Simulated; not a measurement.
# [WO3(NH2)]- (H₂NO₃W−): one molecule under many settings

Aim: run [WO3(NH2)]- (H₂NO₃W−) under a spread of inputs, and see what each costs and gives.

The runs use an electronic-structure code, Gaussian basis; the settings change from run to run.

## Step 1: The molecule

The geometry comes from an earlier relaxation with PBE-D4/def2-SVPD; it is a stationary point, not always the lowest conformer. W takes a core potential in def2 sets; no spin-orbit term is included.

7 atoms, charge -1, spin multiplicity 1.

Atoms are counted from 1 here; the program's logs count them from 0.

Bond lengths: W1–O2 1.775 Å, W1–O3 1.773 Å, W1–O4 1.773 Å, W1–N5 2.024 Å, N5–H6 1.022 Å, N5–H7 1.022 Å. Angles: O2–W1–O3 109.6°, O2–W1–O4 109.4°, O2–W1–N5 111.1°, O3–W1–O4 112.1°, O3–W1–N5 107.2°, O4–W1–N5 107.5°, W1–N5–H6 120.4°, W1–N5–H7 120.7°, H6–N5–H7 109.7°.

## Step 2: B97/def2-mTZVP

This run has coordinates scaled by 0.96, finite nuclei.

in.yaml

```yaml
crystal:
  periodic: [false, false, false]
  atoms:
    - {symbol: W, position_ang: [0.353073, 0.620918, 0.214625]}
    - {symbol: O, position_ang: [0.334893, 0.590403, 1.918391]}
    - {symbol: O, position_ang: [1.962334, 0.584572, -0.339273]}
    - {symbol: O, position_ang: [-0.481190, 1.999984, -0.333856]}
    - {symbol: N, position_ang: [-0.544615, -0.936107, -0.523247]}
    - {symbol: H, position_ang: [-0.109442, -1.814770, -0.503643]}
    - {symbol: H, position_ang: [-1.515064, -1.045000, -0.432996]}
basis:
  gaussian: {orbitals: def2-mTZVP, nuclear_model: gaussian}
total_charge: -1
hamiltonian: {xc: {name: B97}}
scf: {omitted_lower_state_checks: [starts]}
```

The run is started by

```sh
$ dft run in.yaml --threads 4 --pin off --events-out ev --progress --plain --max-ram 3916MiB
```

The log of the run:

```text
Functional definition: B97
  name "B97"
  cite "Becke, J. Chem. Phys. 107, 8554 (1997) doi:10.1063/1.475007"
  parameter cx = 0.1943
  parameter cx0 = 0.8094
  parameter cx1 = 0.5073
  parameter cx2 = 0.7481
  parameter css0 = 0.1737
  parameter css1 = 2.3487
  parameter css2 = -2.4868
  parameter cos0 = 0.9454
  parameter cos1 = 0.7471
  parameter cos2 = -4.5961
  exchange = spin_sum(e_x_unif_s*poly(b97_u_x, cx0, cx1, cx2)) + cx*exact_x
  correlation = spin_sum(e_c_pw_same_spin*poly(b97_u_same, css0, css1, css2))
      + integral(e_c_pw_opposite_spin*poly(b97_u_opposite, cos0, cos1, cos2))
these checks for a lower state are left out or cut short: starts
1062 factors; their error is unknown
mean field evaluation 1: about -9480.1469 eV, gradient 9.5e1 eV
mean field evaluation 2: about -9387.4519 eV, gradient 2.5e2 eV
mean field evaluation 4: about -9495.1358 eV, gradient 1.6e1 eV
mean field evaluation 8: about -9495.6263 eV, gradient 6.7e-2 eV
mean field evaluation 16: about -9495.6470 eV, gradient 2.9e-5 eV
mean field -9495.64695616 eV, -348.9585892582 hartree, gradient 2.9e-5 eV, S^2 0.000000; 0 other end points of the search recorded, 0 dependent functions left out
reference -9495.64698425 eV, -348.9585902906 hartree; 24, 24 occupied and 109, 109 virtual orbitals, 1062 factors
Total energy: -9495.64698425 eV, -348.9585902906 hartree
Checks for a lower state left out: starts
```

Wall time 2.5 s (4 threads of Arm Neoverse V2, shared host).

## Step 3: B97/def2-SVPD

Options: multiplicity 3, the search for lower states set to off.

in.yaml

```yaml
crystal:
  periodic: [false, false, false]
  atoms:
    - {symbol: W, position_ang: [0.367785, 0.646790, 0.223567]}
    - {symbol: O, position_ang: [0.348847, 0.615003, 1.998324]}
    - {symbol: O, position_ang: [2.044098, 0.608929, -0.353410]}
    - {symbol: O, position_ang: [-0.501239, 2.083317, -0.347767]}
    - {symbol: N, position_ang: [-0.567307, -0.975112, -0.545049]}
    - {symbol: H, position_ang: [-0.114002, -1.890386, -0.524628]}
    - {symbol: H, position_ang: [-1.578192, -1.088541, -0.451037]}
basis:
  gaussian: {orbitals: def2-SVPD}
total_charge: -1
magnetization: {spin_polarized: true, initial_magnetization: 2}
hamiltonian: {xc: {name: B97}}
scf: {lower_state_search: off}
```

The command is unchanged.

The log of the run (excerpt; [...] marks lines left out):

```text
Functional definition: B97
  name "B97"
  cite "Becke, J. Chem. Phys. 107, 8554 (1997) doi:10.1063/1.475007"
[...]
      + integral(e_c_pw_opposite_spin*poly(b97_u_opposite, cos0, cos1, cos2))
[...]
1214 factors; their error is unknown
[...]
mean field -9483.83038653 eV, -348.5243383337 hartree, gradient 2.9e-6 eV, S^2 2.026711; 0 other end points of the search recorded, 0 dependent functions left out
reference -9483.83041702 eV, -348.5243394544 hartree; 25, 23 occupied and 115, 117 virtual orbitals, 1214 factors
Total energy: -9483.83041702 eV, -348.5243394544 hartree
Checks for a lower state left out: stability, starts, cluster_reference, orbital_swaps, neighbouring_geometries, increment
```

Run time: 9.5 s. Hardware: 4 threads of Arm Neoverse V2, shared host.

⟨S²⟩ 2.027.

## Step 4: HSE06/def2-SVP

Options: D3(BJ) dispersion, the search for lower states set to light.

in.yaml: that of step 3 with these lines changed.

```diff
@@ -11,6 +11,6 @@
 basis:
-  gaussian: {orbitals: def2-SVPD}
+  gaussian: {orbitals: def2-SVP}
 total_charge: -1
-magnetization: {spin_polarized: true, initial_magnetization: 2}
-hamiltonian: {xc: {name: B97}}
-scf: {lower_state_search: off}
+hamiltonian: {xc: {name: HSE06}, dispersion: d3bj}
+scf: {lower_state_search: light}
+output: {forces: true}
```

Launched as before.

The log of the run (excerpt; [...] marks lines left out):

```text
Functional definition: HSE06
  name "HSE06"
  cite "Heyd, Scuseria & Ernzerhof, J. Chem. Phys. 118, 8207 (2003) doi:10.1063/1.1564060"
  cite "Krukau, Vydrov, Izmaylov & Scuseria, J. Chem. Phys. 125, 224106 (2006) doi:10.1063/1.2404663"
  cite "Heyd & Scuseria, J. Chem. Phys. 120, 7274 (2004) doi:10.1063/1.1668634"
  cite "Ernzerhof & Perdew, J. Chem. Phys. 109, 3313 (1998) doi:10.1063/1.476928"
  cite "Perdew, Burke & Ernzerhof, Phys. Rev. Lett. 77, 3865 (1996) doi:10.1103/PhysRevLett.77.3865"
  parent pbe
[...]
  # The whole range is PBE's own exchange, as in plane waves. The composition of these papers is wPBEh.
[...]
943 factors; integrals over basis functions are off by at most 1.3e-3 eV
85 factors; integrals over basis functions are off by at most 5.0e-7 eV
[...]
mean field -9480.84600224 eV, -348.4146642342 hartree, gradient 4.5e-5 eV, S^2 0.000000; 0 other end points of the search recorded, 0 dependent functions left out
[...]
reference -9480.84606406 eV, -348.4146665061 hartree; 24, 24 occupied and 74, 74 virtual orbitals, 943 factors
Total energy: -9480.95621374 eV, -348.4187144321 hartree
Atom 0 at     0.367785     0.646790     0.223567 Å, force     0.457350     0.811699     0.300166 eV/Å
Atom 1 at     0.348847     0.615003     1.998324 Å, force    -0.021431    -0.040473    -1.261641 eV/Å
Atom 2 at     2.044098     0.608929    -0.353410 Å, force    -1.204178    -0.032348     0.396219 eV/Å
Atom 3 at    -0.501239     2.083317    -0.347767 Å, force     0.575937    -1.064762     0.397279 eV/Å
Atom 4 at    -0.567307    -0.975112    -0.545049 Å, force     0.062732     0.080802     0.162542 eV/Å
Atom 5 at    -0.114002    -1.890386    -0.524628 Å, force    -0.145037     0.234893     0.015342 eV/Å
Atom 6 at    -1.578192    -1.088541    -0.451037 Å, force     0.274629     0.010189    -0.009907 eV/Å
Dipole moment:    -0.419054    -0.746166    -0.189895 e Å
```

Wall time 1.4 s (4 threads of Arm Neoverse V2, shared host).

Largest force 1.274 eV/Å.

## Step 5: The runs in one table

```csv
level,charge,multiplicity,geometry,functions,energy (eV),time
B97/def2-mTZVP,-1,1,scaled,133,-9495.647,2.5 s
B97/def2-SVPD,-1,3,relaxed,140,-9483.830,9.5 s
HSE06/def2-SVP,-1,1,relaxed,98,-9480.956,1.4 s
```

## Step 6: What came out

| quantity | value |
| --- | --- |
| runs | 3 |
| quickest | HSE06/def2-SVP, 1.4 s |
| slowest | B97/def2-SVPD, 9.5 s |

What this shows: The runs differ in state or geometry as well as level, so their energies can't be set against each other. B97/def2-SVPD took 7 times as long as HSE06/def2-SVP. The jobs differ in tasks and options as well as level. At the PBE-D4/def2-SVPD geometry and in the same state, runs without warnings or point charges leave forces up to 1.27 eV/Å (HSE06/def2-SVP).
